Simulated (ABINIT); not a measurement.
A run of ABINIT 10.8.3 (patched build) is set up as follows.

File run.abi:

```
# Pseudopotentials
pp_dirpath "./"
pseudos "In.upf, Cu.upf"

# Structure
acell 3*1.0
rprim
     8.4712019105     0.0000000000     0.0000000000
     0.0000000000     8.4712019105     0.0000000000
     0.0000000000     0.0000000000     8.4712019105
ntypat 2
znucl 49 29
natom 4
typat 1 1 1 2
xred
     0.5000000000     0.5000000000     0.0000000000
     0.5000000000     0.0000000000     0.5000000000
     0.0000000000     0.5000000000     0.5000000000
     0.0000000000     0.0000000000     0.0000000000

# Plane-wave basis
ecut 46.0

# k points
kptopt 1
ngkpt 6 6 6
nshiftk 1
shiftk 0.0 0.0 0.0

# Exchange and correlation
ixc -116133

# Bands and occupations
nband 35
occopt 3
tsmear 0.05 eV

# SCF cycle
nstep 100
tolvrs 1.0e-10

# Output
iomode 3
prtwf 0
prtden 0
prteig 0
prtebands 0
```

Potentials or basis: PseudoDojo NC SR PBEsol v0.4.1 standard.

Run with:

```sh
$ abinit run.abi > log 2>&1
```

(1) What does it give for the band gap on the k mesh?

(2) What does it give for the pressure?

Answers

(1) none (metal or under the smearing width).

(2) -2.9 GPa.

Run time: the PBEsol single point behind this (4 atoms in its input) took 6.5 min on one thread of Arm Neoverse V2. The host was shared, so the time is rough.
